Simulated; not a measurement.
**CH7AlOSi: a spread of methods and bases**

Aim: run CH7AlOSi under a spread of inputs, and see what each costs and gives.

Method: the settings change from run to run; program: unnamed code, Gaussian basis.

**1. The molecule**

The structure was relaxed beforehand with PBE0-D4 in a triple-zeta def2 set.

11 atoms, charge 0, spin multiplicity 1.

Atoms are counted from 1 here; the program's logs count them from 0.

Bond lengths: O1–C2 1.471 Å, O1–Al4 1.997 Å, O1–H5 0.962 Å, C2–Si3 1.938 Å, C2–H6 1.092 Å, C2–H7 1.091 Å, Si3–Al4 2.461 Å, Si3–H8 1.491 Å, Si3–H9 1.491 Å, Al4–H10 1.596 Å, Al4–H11 1.592 Å. Angles: C2–O1–Al4 107.5°, C2–O1–H5 113.5°, Al4–O1–H5 130.0°, O1–C2–Si3 100.5°, O1–C2–H6 108.8°, O1–C2–H7 108.1°, Si3–C2–H6 112.4°, Si3–C2–H7 116.8°, H6–C2–H7 109.6°, C2–Si3–Al4 78.5°, C2–Si3–H8 108.2°, C2–Si3–H9 107.6°, Al4–Si3–H8 123.7°, Al4–Si3–H9 124.6°, H8–Si3–H9 106.9°, O1–Al4–Si3 71.7°, O1–Al4–H10 104.5°, O1–Al4–H11 106.3° and more.

**2. revPBE/aug-cc-pVTZ**

Options: charge +1, multiplicity 2, restricted open-shell orbitals, D3(BJ) with three-body dispersion.

Input file in.yaml:

```yaml
crystal:
  periodic: [false, false, false]
  atoms:
    - {symbol: O, position_ang: [-0.479483, 0.722021, -0.857541]}
    - {symbol: C, position_ang: [-0.614224, 0.798762, 0.604973]}
    - {symbol: Si, position_ang: [0.199273, -0.882598, 1.122043]}
    - {symbol: Al, position_ang: [0.784792, -0.768644, -1.265865]}
    - {symbol: H, position_ang: [-0.600413, 1.568920, -1.298348]}
    - {symbol: H, position_ang: [-0.050706, 1.662260, 0.964638]}
    - {symbol: H, position_ang: [-1.671530, 0.927218, 0.841222]}
    - {symbol: H, position_ang: [-0.868816, -1.766932, 1.670501]}
    - {symbol: H, position_ang: [1.145343, -0.601930, 2.239518]}
    - {symbol: H, position_ang: [2.153737, -0.038853, -1.642449]}
    - {symbol: H, position_ang: [0.067527, -1.677222, -2.358092]}
basis:
  gaussian: {orbitals: aug-cc-pVTZ}
total_charge: 1
magnetization: {spin_polarized: false, initial_magnetization: 1}
hamiltonian: {xc: {name: revPBE}, dispersion: d3bjatm}
output: {forces: true}
```

On the command line:

```bash
> dft run in.yaml --threads 2 --pin off --events-out ev --progress --plain --max-ram 4352MiB
```

The program printed:

```text
Functional definition: revPBE
  name "revPBE"
  cite "Zhang & Yang, Phys. Rev. Lett. 80, 890 (1998) doi:10.1103/PhysRevLett.80.890"
  cite "Perdew, Burke & Ernzerhof, Phys. Rev. Lett. 77, 3865 (1996) doi:10.1103/PhysRevLett.77.3865"
  parameter kappa = 1.245
  parameter beta = 0.06672455060314922
  exchange = pbe_x(kappa = kappa, mu = beta*pi^2/3)
  correlation = pbe_c(beta = beta)
1550 factors; their error is unknown
mean field evaluation 1: about -17643.2517 eV, gradient 9.4e1 eV
mean field evaluation 2: about -17511.4844 eV, gradient 2.1e2 eV
mean field evaluation 4: about -17656.9140 eV, gradient 3.5e1 eV
mean field evaluation 8: about -17661.2981 eV, gradient 2.8e0 eV
mean field evaluation 16: about -17661.3639 eV, gradient 6.3e-2 eV
mean field evaluation 32: about -17643.2181 eV, gradient 9.4e1 eV
mean field evaluation 64: about -17628.2615 eV, gradient 5.4e1 eV
mean field -17661.33456451 eV, -649.0420739632 hartree, gradient 3.8e-5 eV, S^2 0.750000; 5 other end points of the search recorded, 0 dependent functions left out
the calculation of the forces begins
reference -17661.33463415 eV, -649.0420765223 hartree; 24, 23 occupied and 329, 330 virtual orbitals, 1550 factors
Total energy: -17661.88757684 eV, -649.0623967914 hartree
Atom 0 at    -0.479483     0.722021    -0.857541 Å, force     0.075838    -0.394429    -0.463096 eV/Å
Atom 1 at    -0.614224     0.798762     0.604973 Å, force     0.352509     0.152607    -0.683714 eV/Å
Atom 2 at     0.199273    -0.882598     1.122043 Å, force    -0.879411     0.216875     2.876708 eV/Å
Atom 3 at     0.784792    -0.768644    -1.265865 Å, force     0.095235     0.736690    -2.060318 eV/Å
Atom 4 at    -0.600413     1.568920    -1.298348 Å, force    -0.103127     0.529218    -0.328090 eV/Å
Atom 5 at    -0.050706     1.662260     0.964638 Å, force     0.256491     0.038341     0.207973 eV/Å
Atom 6 at    -1.671530     0.927218     0.841222 Å, force    -0.251317    -0.345060     0.242882 eV/Å
Atom 7 at    -0.868816    -1.766932     1.670501 Å, force     0.049126    -0.432994    -0.417192 eV/Å
Atom 8 at     1.145343    -0.601930     2.239518 Å, force     0.460787    -0.166949    -0.269233 eV/Å
Atom 9 at     2.153737    -0.038853    -1.642449 Å, force     0.234164     0.023109     0.542380 eV/Å
Atom 10 at     0.067527    -1.677222    -2.358092 Å, force    -0.290294    -0.357408     0.351701 eV/Å
Dipole moment:    -0.110683     0.299859     0.126936 e Å
```

It took 42 s on 2 threads of Arm Neoverse V1, shared host; peak memory 1.1 GiB.

Largest force 3.016 eV/Å.

**3. revPBE0/aug-cc-pVDZ**

Set apart from the defaults: atoms shaken by 0.03 Å, relativity set to scalar, the search for lower states set to light.

Input file in.yaml:

```yaml
crystal:
  periodic: [false, false, false]
  atoms:
    - {symbol: O, position_ang: [-0.527920, 0.680289, -0.872740]}
    - {symbol: C, position_ang: [-0.622223, 0.764102, 0.595767]}
    - {symbol: Si, position_ang: [0.142398, -0.941284, 1.089667]}
    - {symbol: Al, position_ang: [0.763349, -0.754663, -1.334603]}
    - {symbol: H, position_ang: [-0.620043, 1.610525, -1.283112]}
    - {symbol: H, position_ang: [-0.076166, 1.659688, 0.952611]}
    - {symbol: H, position_ang: [-1.679701, 0.988734, 0.849857]}
    - {symbol: H, position_ang: [-0.891148, -1.741065, 1.659714]}
    - {symbol: H, position_ang: [1.151441, -0.648925, 2.269990]}
    - {symbol: H, position_ang: [2.149035, -0.058793, -1.615590]}
    - {symbol: H, position_ang: [0.076951, -1.680177, -2.402200]}
basis:
  gaussian: {orbitals: aug-cc-pVDZ}
hamiltonian: {xc: {name: revPBE0}, pseudopotentials: {relativity: scalar}}
scf: {lower_state_search: light}
output: {forces: true}
```

Launched as before.

The program printed:

```text
Functional definition: revPBE0
  name "revPBE0"
  cite "Zhang & Yang, Phys. Rev. Lett. 80, 890 (1998) doi:10.1103/PhysRevLett.80.890"
  cite "Adamo & Barone, J. Chem. Phys. 110, 6158 (1999) doi:10.1063/1.478522"
  cite "Perdew, Burke & Ernzerhof, Phys. Rev. Lett. 77, 3865 (1996) doi:10.1103/PhysRevLett.77.3865"
  parameter a = 0.25
  parameter kappa = 1.245
  parameter beta = 0.06672455060314922
  exchange = (1 - a)*pbe_x(kappa = kappa, mu = beta*pi^2/3) + a*exact_x
  correlation = pbe_c(beta = beta)
1593 factors; integrals over basis functions are off by at most 8.7e-4 eV
mean field evaluation 1: about -17689.9896 eV, gradient 4.8e1 eV
mean field evaluation 2: about -17685.0875 eV, gradient 6.9e1 eV
mean field evaluation 4: about -17695.1827 eV, gradient 3.9e0 eV
mean field evaluation 8: about -17695.2390 eV, gradient 9.8e-2 eV
mean field evaluation 16: about -17695.2390 eV, gradient 7.4e-5 eV
mean field -17695.23902955 eV, -650.2880400722 hartree, gradient 7.4e-5 eV, S^2 0.000000; 0 other end points of the search recorded, 0 dependent functions left out
the calculation of the forces begins
reference -17695.23912102 eV, -650.2880434336 hartree; 24, 24 occupied and 139, 139 virtual orbitals, 1593 factors
Total energy: -17695.23912102 eV, -650.2880434336 hartree
Relativity: scalar
Atom 0 at    -0.527920     0.680289    -0.872740 Å, force    -0.444204     2.786058    -1.076534 eV/Å
Atom 1 at    -0.622223     0.764102     0.595767 Å, force    -0.643928     0.857665     0.523098 eV/Å
Atom 2 at     0.142398    -0.941284     1.089667 Å, force     2.003947     0.902242     0.258156 eV/Å
Atom 3 at     0.763349    -0.754663    -1.334603 Å, force     0.082949    -0.474618     0.587968 eV/Å
Atom 4 at    -0.620043     1.610525    -1.283112 Å, force     0.224880    -2.234510     0.762214 eV/Å
Atom 5 at    -0.076166     1.659688     0.952611 Å, force     0.251173    -0.368500    -0.195487 eV/Å
Atom 6 at    -1.679701     0.988734     0.849857 Å, force     0.194876    -0.408140    -0.135434 eV/Å
Atom 7 at    -0.891148    -1.741065     1.659714 Å, force    -1.127044    -0.910432     0.547716 eV/Å
Atom 8 at     1.151441    -0.648925     2.269990 Å, force    -0.657788    -0.213977    -0.826908 eV/Å
Atom 9 at     2.149035    -0.058793    -1.615590 Å, force     0.274205     0.211464    -0.123093 eV/Å
Atom 10 at     0.076951    -1.680177    -2.402200 Å, force    -0.159067    -0.147253    -0.321695 eV/Å
Dipole moment:    -0.375996     0.682881     0.039865 e Å
```

Run time: 7.5 s. Hardware: 2 threads of Arm Neoverse V1, shared host; peak memory 0.45 GiB.

Largest force 3.020 eV/Å, dipole 3.75 D.

**4. B3LYP/def2-mTZVP**

Set apart from the defaults: atoms shaken by 0.08 Å, relativity set to none.

Input file in.yaml:

```yaml
crystal:
  periodic: [false, false, false]
  atoms:
    - {symbol: O, position_ang: [-0.433531, 0.737685, -0.851991]}
    - {symbol: C, position_ang: [-0.608343, 0.783940, 0.642062]}
    - {symbol: Si, position_ang: [0.160377, -0.792870, 1.055947]}
    - {symbol: Al, position_ang: [1.002211, -0.760048, -1.141083]}
    - {symbol: H, position_ang: [-0.750370, 1.544077, -1.276139]}
    - {symbol: H, position_ang: [-0.038149, 1.725179, 0.929175]}
    - {symbol: H, position_ang: [-1.674921, 0.928643, 0.814766]}
    - {symbol: H, position_ang: [-0.809343, -1.777107, 1.660432]}
    - {symbol: H, position_ang: [1.235979, -0.625958, 2.185399]}
    - {symbol: H, position_ang: [2.252765, -0.065576, -1.557711]}
    - {symbol: H, position_ang: [-0.024663, -1.693174, -2.303001]}
basis:
  gaussian: {orbitals: def2-mTZVP}
hamiltonian: {xc: {name: B3LYP}, pseudopotentials: {relativity: none}}
output: {forces: true}
```

The command is unchanged.

The program printed:

```text
Functional definition: B3LYP
  name "B3LYP"
  cite "Stephens, Devlin, Chabalowski & Frisch, J. Phys. Chem. 98, 11623 (1994) doi:10.1021/j100096a001"
  cite "Becke, Phys. Rev. A 38, 3098 (1988) doi:10.1103/PhysRevA.38.3098"
  cite "Lee, Yang & Parr, Phys. Rev. B 37, 785 (1988) doi:10.1103/PhysRevB.37.785"
  cite "Vosko, Wilk & Nusair, Can. J. Phys. 58, 1200 (1980) doi:10.1139/p80-159"
  parameter a0 = 0.2
  parameter ax = 0.72
  parameter ac = 0.81
  exchange = (1 - a0 - ax)*slater_x + ax*b88_x + a0*exact_x
  correlation = (1 - ac)*vwn_rpa_c + ac*lyp_c
1017 factors; integrals over basis functions are off by at most 1.1e-3 eV
mean field evaluation 1: about -17668.0925 eV, gradient 5.3e1 eV
mean field evaluation 2: about -17661.3636 eV, gradient 7.9e1 eV
mean field evaluation 4: about -17673.6858 eV, gradient 5.0e0 eV
mean field evaluation 8: about -17673.8330 eV, gradient 1.8e-1 eV
mean field evaluation 16: about -17673.8331 eV, gradient 7.9e-5 eV
mean field -17673.83309073 eV, -649.5013863301 hartree, gradient 7.9e-5 eV, S^2 0.000000; 0 other end points of the search recorded, 0 dependent functions left out
the calculation of the forces begins
reference -17673.83339577 eV, -649.5013975402 hartree; 24, 24 occupied and 84, 84 virtual orbitals, 1017 factors
Total energy: -17673.83339577 eV, -649.5013975402 hartree
Atom 0 at    -0.433531     0.737685    -0.851991 Å, force    -0.027960    -0.239471     0.215926 eV/Å
Atom 1 at    -0.608343     0.783940     0.642062 Å, force    -0.366610     3.573677    -1.134080 eV/Å
Atom 2 at     0.160377    -0.792870     1.055947 Å, force     1.945313    -2.616617     2.918479 eV/Å
Atom 3 at     1.002211    -0.760048    -1.141083 Å, force    -2.785001    -1.437504    -1.866384 eV/Å
Atom 4 at    -0.750370     1.544077    -1.276139 Å, force     0.045380     0.178305    -0.204811 eV/Å
Atom 5 at    -0.038149     1.725179     0.929175 Å, force    -0.761377    -1.181482     0.227832 eV/Å
Atom 6 at    -1.674921     0.928643     0.814766 Å, force     0.041961     0.022558     0.231548 eV/Å
Atom 7 at    -0.809343    -1.777107     1.660432 Å, force     0.083018     0.262059    -0.312434 eV/Å
Atom 8 at     1.235979    -0.625958     2.185399 Å, force    -0.843368     0.080139    -0.646259 eV/Å
Atom 9 at     2.252765    -0.065576    -1.557711 Å, force     1.376392     0.600480    -0.407065 eV/Å
Atom 10 at    -0.024663    -1.693174    -2.303001 Å, force     1.292253     0.757856     0.977249 eV/Å
Dipole moment:    -0.288765     0.694639     0.186853 e Å
```

It took 3.1 s on 2 threads of Arm Neoverse V1, shared host; peak memory 0.43 GiB.

Largest force 4.376 eV/Å, dipole 3.72 D.

**5. MP2/aug-cc-pVTZ**

Set apart from the defaults: unrestricted orbitals, a grid of angular degree 47, relativity set to none, correlated electrons set to outside_noble_gas.

Input file in.yaml:

```yaml
crystal:
  periodic: [false, false, false]
  atoms:
    - {symbol: O, position_ang: [-0.479483, 0.722021, -0.857541]}
    - {symbol: C, position_ang: [-0.614224, 0.798762, 0.604973]}
    - {symbol: Si, position_ang: [0.199273, -0.882598, 1.122043]}
    - {symbol: Al, position_ang: [0.784792, -0.768644, -1.265865]}
    - {symbol: H, position_ang: [-0.600413, 1.568920, -1.298348]}
    - {symbol: H, position_ang: [-0.050706, 1.662260, 0.964638]}
    - {symbol: H, position_ang: [-1.671530, 0.927218, 0.841222]}
    - {symbol: H, position_ang: [-0.868816, -1.766932, 1.670501]}
    - {symbol: H, position_ang: [1.145343, -0.601930, 2.239518]}
    - {symbol: H, position_ang: [2.153737, -0.038853, -1.642449]}
    - {symbol: H, position_ang: [0.067527, -1.677222, -2.358092]}
basis:
  gaussian: {orbitals: aug-cc-pVTZ, final_grid: {core_spheres: 20, valence_spheres: 16, degree: 47}}
magnetization: {spin_polarized: true, initial_magnetization: 0}
hamiltonian: {xc: {name: HF}, pseudopotentials: {relativity: none}}
correlation: {method: mp2, electrons: outside_noble_gas}
output: {forces: true}
```

The command is unchanged.

The program printed:

```text
Functional definition: HF
  name "HF"
  cite "Fock, Z. Phys. 61, 126 (1930) doi:10.1007/BF01340294"
  parent pbe
  exchange = exact_x
  correlation = 0
1989 factors; integrals over basis functions are off by at most 1.1e-3 eV
mean field evaluation 1: about -17622.0469 eV, gradient 2.3e1 eV
mean field evaluation 2: about -17622.0542 eV, gradient 2.3e1 eV
mean field evaluation 4: about -17624.9683 eV, gradient 2.9e0 eV
mean field evaluation 8: about -17625.0322 eV, gradient 6.1e-4 eV
mean field -17625.03224729 eV, -647.7079884119 hartree, gradient 1.3e-6 eV, S^2 0.000000; 0 other end points of the search recorded, 0 dependent functions left out
12 core orbitals not correlated: weight in the atoms' cores, before any rotation towards them, 1.000 or more for the frozen orbitals, at most 0.000 for the correlated occupied ones
reference -17625.03224729 eV, -647.7079884119 hartree; 12, 12 occupied and 329, 329 virtual orbitals, 1989 factors
second order -17.42604996 eV of doubles, -0.00000000 eV of singles
the calculation of the forces begins
Total energy: -17642.45829725 eV, -648.3483839362 hartree
Atom 0 at    -0.479483     0.722021    -0.857541 Å, force     0.003108    -0.101438    -0.246598 eV/Å
Atom 1 at    -0.614224     0.798762     0.604973 Å, force    -0.148523     0.247143     0.357902 eV/Å
Atom 2 at     0.199273    -0.882598     1.122043 Å, force     0.023292    -0.177065     0.248804 eV/Å
Atom 3 at     0.784792    -0.768644    -1.265865 Å, force     0.119114    -0.071179    -0.219055 eV/Å
Atom 4 at    -0.600413     1.568920    -1.298348 Å, force    -0.029348     0.111984    -0.022932 eV/Å
Atom 5 at    -0.050706     1.662260     0.964638 Å, force    -0.050740    -0.064290    -0.037059 eV/Å
Atom 6 at    -1.671530     0.927218     0.841222 Å, force     0.097554     0.001563    -0.027645 eV/Å
Atom 7 at    -0.868816    -1.766932     1.670501 Å, force     0.072423     0.066585    -0.040084 eV/Å
Atom 8 at     1.145343    -0.601930     2.239518 Å, force    -0.069635    -0.014923    -0.077673 eV/Å
Atom 9 at     2.153737    -0.038853    -1.642449 Å, force    -0.050295    -0.034625     0.017076 eV/Å
Atom 10 at     0.067527    -1.677222    -2.358092 Å, force     0.033050     0.036246     0.047263 eV/Å
Dipole moment:    -0.362951     0.656263     0.138970 e Å
```

Run time: 91 s. Hardware: 2 threads of Arm Neoverse V1, shared host; peak memory 1.8 GiB.

Largest force 0.460 eV/Å, dipole 3.66 D, ⟨S²⟩ 0.000.

**6. CAM-B3LYP/STO-3G**

Options: D3(BJ) with three-body dispersion.

in.yaml, as its differences from that of step 5:

```diff
@@ -15,6 +15,3 @@
 basis:
-  gaussian: {orbitals: aug-cc-pVTZ, final_grid: {core_spheres: 20, valence_spheres: 16, degree: 47}}
-magnetization: {spin_polarized: true, initial_magnetization: 0}
-hamiltonian: {xc: {name: HF}, pseudopotentials: {relativity: none}}
-correlation: {method: mp2, electrons: outside_noble_gas}
-output: {forces: true}
+  gaussian: {orbitals: STO-3G}
+hamiltonian: {xc: {name: CAM-B3LYP}, dispersion: d3bjatm}
```

The command is unchanged.

The program printed:

```text
Functional definition: CAM-B3LYP
  name "CAM-B3LYP"
  cite "Yanai, Tew & Handy, Chem. Phys. Lett. 393, 51 (2004) doi:10.1016/j.cplett.2004.06.011"
  cite "Iikura, Tsuneda, Yanai & Hirao, J. Chem. Phys. 115, 3540 (2001) doi:10.1063/1.1383587"
  cite "Becke, Phys. Rev. A 38, 3098 (1988) doi:10.1103/PhysRevA.38.3098"
  cite "Lee, Yang & Parr, Phys. Rev. B 37, 785 (1988) doi:10.1103/PhysRevB.37.785"
  cite "Vosko, Wilk & Nusair, Can. J. Phys. 58, 1200 (1980) doi:10.1139/p80-159"
  parameter alpha = 0.19
  parameter beta = 0.46
  parameter omega = 0.33/bohr
  parameter ac = 0.81
  # Exact exchange under (alpha + beta erf(omega r))/r, Becke's under what is left of 1/r.
  exchange = (1 - alpha - beta)*b88_x + beta*b88_x_sr(omega) + alpha*exact_x + beta*exact_x_lr(omega)
  correlation = (1 - ac)*vwn5_c + ac*lyp_c
432 factors; integrals over basis functions are off by at most 5.2e-5 eV
197 factors; integrals over basis functions are off by at most 3.0e-6 eV
mean field evaluation 1: about -17456.4978 eV, gradient 1.8e1 eV
mean field evaluation 2: about -17457.5663 eV, gradient 8.1e0 eV
mean field evaluation 4: about -17457.7676 eV, gradient 5.5e-1 eV
mean field evaluation 8: about -17457.7259 eV, gradient 1.1e-2 eV
mean field -17457.72593912 eV, -641.5595949909 hartree, gradient 2.9e-5 eV, S^2 0.000000; 0 other end points of the search recorded, 0 dependent functions left out
reference -17457.72603642 eV, -641.5595985669 hartree; 24, 24 occupied and 11, 11 virtual orbitals, 432 factors
Total energy: -17457.92342829 eV, -641.5668525842 hartree
```

Run time: 0.8 s. Hardware: 2 threads of Arm Neoverse V1, shared host; peak memory 0.43 GiB.

**7. PBE0-DH/def2-SVP**

This run has density fitting with cc-pVTZ-jkfit.

in.yaml, as its differences from that of step 6:

```diff
@@ -15,3 +15,4 @@
 basis:
-  gaussian: {orbitals: STO-3G}
-hamiltonian: {xc: {name: CAM-B3LYP}, dispersion: d3bjatm}
+  gaussian: {orbitals: def2-SVP, fitting: {mean_field: cc-pVTZ-jkfit}}
+hamiltonian: {xc: {name: PBE0-DH}}
+output: {forces: true}
```

Launched as before.

The program printed:

```text
Functional definition: PBE0-DH
  name "PBE0-DH"
  cite "Brémond & Adamo, J. Chem. Phys. 135, 024106 (2011) doi:10.1063/1.3604569"
  cite "Perdew, Burke & Ernzerhof, Phys. Rev. Lett. 77, 3865 (1996) doi:10.1103/PhysRevLett.77.3865"
  parameter a = 1/2
  parameter c = 1/8
  exchange = (1 - a)*pbe_x + a*exact_x
  correlation = (1 - c)*pbe_c + c*(mp2_os + mp2_ss)
610 factors; integrals over basis functions are off by at most 1.3e-1 eV
mean field evaluation 1: about -17649.7543 eV, gradient 2.9e1 eV
mean field evaluation 2: about -17649.7536 eV, gradient 2.9e1 eV
mean field evaluation 4: about -17651.5436 eV, gradient 3.0e0 eV
mean field evaluation 8: about -17651.5629 eV, gradient 2.6e-2 eV
mean field evaluation 16: about -17651.5629 eV, gradient 3.3e-6 eV
mean field -17651.56286926 eV, -648.6829707862 hartree, gradient 3.3e-6 eV, S^2 0.000000; 0 other end points of the search recorded, 0 dependent functions left out
12 core orbitals not correlated: weight in the atoms' cores, before any rotation towards them, 1.000 or more for the frozen orbitals, at most 0.000 for the correlated occupied ones
reference -17651.56289051 eV, -648.6829715671 hartree; 12, 12 occupied and 75, 75 virtual orbitals, 610 factors
second order -16.85329590 eV of doubles, -0.00000000 eV of singles
the calculation of the forces begins
Total energy: -17653.66955249 eV, -648.7603899672 hartree
Atom 0 at    -0.479483     0.722021    -0.857541 Å, force     0.015762     0.124976     0.351889 eV/Å
Atom 1 at    -0.614224     0.798762     0.604973 Å, force     0.047483    -0.129794    -0.461675 eV/Å
Atom 2 at     0.199273    -0.882598     1.122043 Å, force     0.026805    -0.038054     0.003902 eV/Å
Atom 3 at     0.784792    -0.768644    -1.265865 Å, force    -0.013663    -0.020377    -0.058605 eV/Å
Atom 4 at    -0.600413     1.568920    -1.298348 Å, force    -0.023959    -0.049429    -0.010054 eV/Å
Atom 5 at    -0.050706     1.662260     0.964638 Å, force     0.086118     0.138874     0.063220 eV/Å
Atom 6 at    -1.671530     0.927218     0.841222 Å, force    -0.169908     0.025643     0.059376 eV/Å
Atom 7 at    -0.868816    -1.766932     1.670501 Å, force    -0.007965    -0.021629    -0.006378 eV/Å
Atom 8 at     1.145343    -0.601930     2.239518 Å, force     0.024170    -0.002257     0.008699 eV/Å
Atom 9 at     2.153737    -0.038853    -1.642449 Å, force    -0.014611    -0.026832     0.017440 eV/Å
Atom 10 at     0.067527    -1.677222    -2.358092 Å, force     0.029768    -0.001121     0.032188 eV/Å
Dipole moment:    -0.372424     0.696604     0.130439 e Å
```

Run time: 5.5 s. Hardware: 2 threads of Arm Neoverse V1, shared host; peak memory 0.43 GiB.

Largest force 0.482 eV/Å, dipole 3.85 D.

(Continued in part 2 of 2.)
